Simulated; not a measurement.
# Molecular dynamics of Li7Zr4O12, charge -1

The input (input.yaml):

```yaml
crystal:
  lattice:
    - [0.632623, 4.51545, 5.002326]
    - [0.632623, -4.51545, 5.002326]
    - [5.4089, 0.0, 0.0]
  atoms:
    - { symbol: Li, position: [0.3430692, 0.87809546, 0.41196882] }
    - { symbol: Li, position: [0.14965609, 0.60292706, 0.10372581] }
    - { symbol: Li, position: [-0.00048198, 0.22156441, 0.46701498] }
    - { symbol: Zr, position: [0.71889547, 0.5194274, 0.38541121] }
    - { symbol: Zr, position: [0.76706883, 0.96473171, 0.12444381] }
    - { symbol: O, position: [0.50806457, -0.01373065, -0.03208552] }
    - { symbol: O, position: [0.77686868, 0.2466626, 0.26011174] }
    - { symbol: O, position: [0.31454046, 0.17780285, 0.50713605] }
    - { symbol: O, position: [0.06741844, 0.92241331, 0.24441136] }
    - { symbol: O, position: [0.19442791, 0.34026036, 0.93478443] }
    - { symbol: O, position: [0.44363353, 0.60781191, 0.28600182] }
    - { symbol: Li, position: [0.85119542, 0.36185413, 0.90207195] }
    - { symbol: Li, position: [0.59035383, 0.13929767, 0.609736] }
    - { symbol: Li, position: [0.54451336, 0.7202825, 0.86773264] }
    - { symbol: Li, position: [0.94630306, 0.83335533, 0.59127417] }
    - { symbol: Zr, position: [0.23702749, 0.03976363, 0.88727881] }
    - { symbol: Zr, position: [0.27668116, 0.46970205, 0.60216757] }
    - { symbol: O, position: [-0.00210619, 0.52600487, 0.49992377] }
    - { symbol: O, position: [0.22152043, 0.71822759, 0.75163999] }
    - { symbol: O, position: [0.82419529, 0.66453943, 0.02871888] }
    - { symbol: O, position: [0.59734057, 0.42418607, 0.72995689] }
    - { symbol: O, position: [0.68752564, 0.84835669, 0.48838622] }
    - { symbol: O, position: [0.92044139, 0.05131184, 0.77093553] }
total_charge: -1
basis:
  ecutwfc: 420.0
kpoints:
  mp_grid: { grid: [1, 1, 2] }
hamiltonian:
  xc: pbe
  dispersion: d3bj
scf:
  occupations: { method: fermi_dirac, width: 0.05 }
  lower_state_search: "off"
md:
  timestep: 1
  n_steps: 400
  ensemble: nvt_nose_hoover
  temperature: 1560.0
  initial_velocities: maxwell_boltzmann
  seed: 633081
  nose_hoover: { tau: 100.0, chain_length: 5 }
```

Run as:

```bash
$ dft run input.yaml --threads 1 --pin off --max-ram 3072MiB --backend cpu --events-out ev --progress --plain --runs-dir out
```

It goes on from the last frame of an earlier run, with new velocities.

Output, in part (step lines):

```
md step     0: t =     0.00 fs  T =  1560.0 K  F+E_penalty+E_count = -25004.55800619 eV  E_kin = 4.436203 eV  conserved = -25000.12180303 eV  (10 SCF iters)
md step     1: t =     1.00 fs  T =  1587.7 K  F+E_penalty+E_count = -25004.63654679 eV  E_kin = 4.514841 eV  conserved = -25000.12170375 eV  (9 SCF iters)
md step     2: t =     2.00 fs  T =  1614.5 K  F+E_penalty+E_count = -25004.71276108 eV  E_kin = 4.591095 eV  conserved = -25000.12164559 eV  (9 SCF iters)
md step     3: t =     3.00 fs  T =  1640.8 K  F+E_penalty+E_count = -25004.78759907 eV  E_kin = 4.665882 eV  conserved = -25000.12164658 eV  (9 SCF iters)
md step     4: t =     4.00 fs  T =  1666.6 K  F+E_penalty+E_count = -25004.86113791 eV  E_kin = 4.739246 eV  conserved = -25000.12172102 eV  (9 SCF iters)
md step     5: t =     5.00 fs  T =  1691.5 K  F+E_penalty+E_count = -25004.93237036 eV  E_kin = 4.810155 eV  conserved = -25000.12187664 eV  (4 SCF iters)
md step     6: t =     6.00 fs  T =  1714.8 K  F+E_penalty+E_count = -25004.99909979 eV  E_kin = 4.876398 eV  conserved = -25000.12211227 eV  (3 SCF iters)
md step    65: t =    65.00 fs  T =  1402.0 K  F+E_penalty+E_count = -25003.95365364 eV  E_kin = 3.986945 eV  conserved = -25000.12230271 eV  (4 SCF iters)
[... lines left out ...]
md step   400: t =   400.00 fs  T =  1635.0 K  F+E_penalty+E_count = -25002.89628447 eV  E_kin = 4.649530 eV  conserved = -25000.11973755 eV  (7 SCF iters)
```

The steps, from the saved trajectory:

```tsv
time (fs)	T (K)	potential energy less start (eV)	conserved less start (meV/atom)
0.0	1560	0.000	0.00
13.0	1705	-0.422	-0.11
26.0	998	1.587	0.08
39.0	1317	0.705	-0.05
52.0	1034	1.562	0.08
65.0	1402	0.604	-0.02
78.0	1502	0.459	0.02
91.0	1342	1.070	0.01
104.0	1162	1.737	0.08
117.0	1575	0.796	0.02
130.0	1708	0.701	-0.02
143.0	1407	1.824	0.14
156.0	1773	1.058	0.05
169.0	1704	1.514	0.05
182.0	1446	2.440	0.14
195.0	1851	1.450	-0.03
208.0	1505	2.553	0.11
221.0	1410	2.905	0.18
234.0	2137	0.904	0.03
247.0	2067	1.113	0.06
260.0	1388	3.011	0.20
273.0	1722	2.035	-0.04
286.0	1371	3.017	0.15
299.0	1931	1.410	0.06
312.0	1695	2.039	0.14
325.0	1945	1.267	0.05
338.0	1852	1.430	0.09
351.0	1269	2.995	0.18
364.0	1628	1.902	0.03
377.0	1596	1.919	0.12
390.0	1602	1.818	0.09
```

All steps were run. The conserved energy stayed within 0.23 meV per atom of its start (net change 0.09 meV per atom), so the integration is sound. A run of 0.4 ps of so small a system gives no equilibrium averages. Limits of this set-up: coarse k mesh, charged cell in a uniform background, uncorrected.

Mean squared displacements from the first frame to the last, about the centre of mass: Li 0.31 Å², Zr 0.07 Å², O 0.12 Å².

Last frame:

```xyz
23
Lattice="0.6326 4.5155 5.0023 0.6326 -4.5155 5.0023 5.4089 0.0000 0.0000" Properties=species:S:1:pos:R:3
Li 2.989 -2.416 6.463
Li 1.509 -2.489 3.991
Li 1.963 -1.004 1.528
Zr 2.483 0.901 6.097
Zr 1.758 -0.737 8.564
O 0.399 2.007 2.844
O 2.097 2.537 4.870
O 3.286 0.377 2.300
O 1.978 -3.780 5.131
O 5.592 -0.935 2.479
O 2.007 -0.701 4.923
Li 5.136 2.079 6.424
Li 3.769 1.875 3.767
Li 5.275 -0.237 6.494
Li 4.252 0.399 9.195
Zr 5.051 0.822 1.442
Zr 3.967 -0.914 3.776
O 3.116 -2.409 2.545
O 4.873 -2.197 5.141
O 0.880 0.738 7.361
O 4.493 0.897 5.064
O 3.604 -0.443 7.626
O 5.173 3.960 4.795
```

The run took 8.4 min on 1 thread of Intel(R) Xeon(R) 6975P-C (Granite Rapids), with other jobs on the host, peak memory 0.61 GiB.
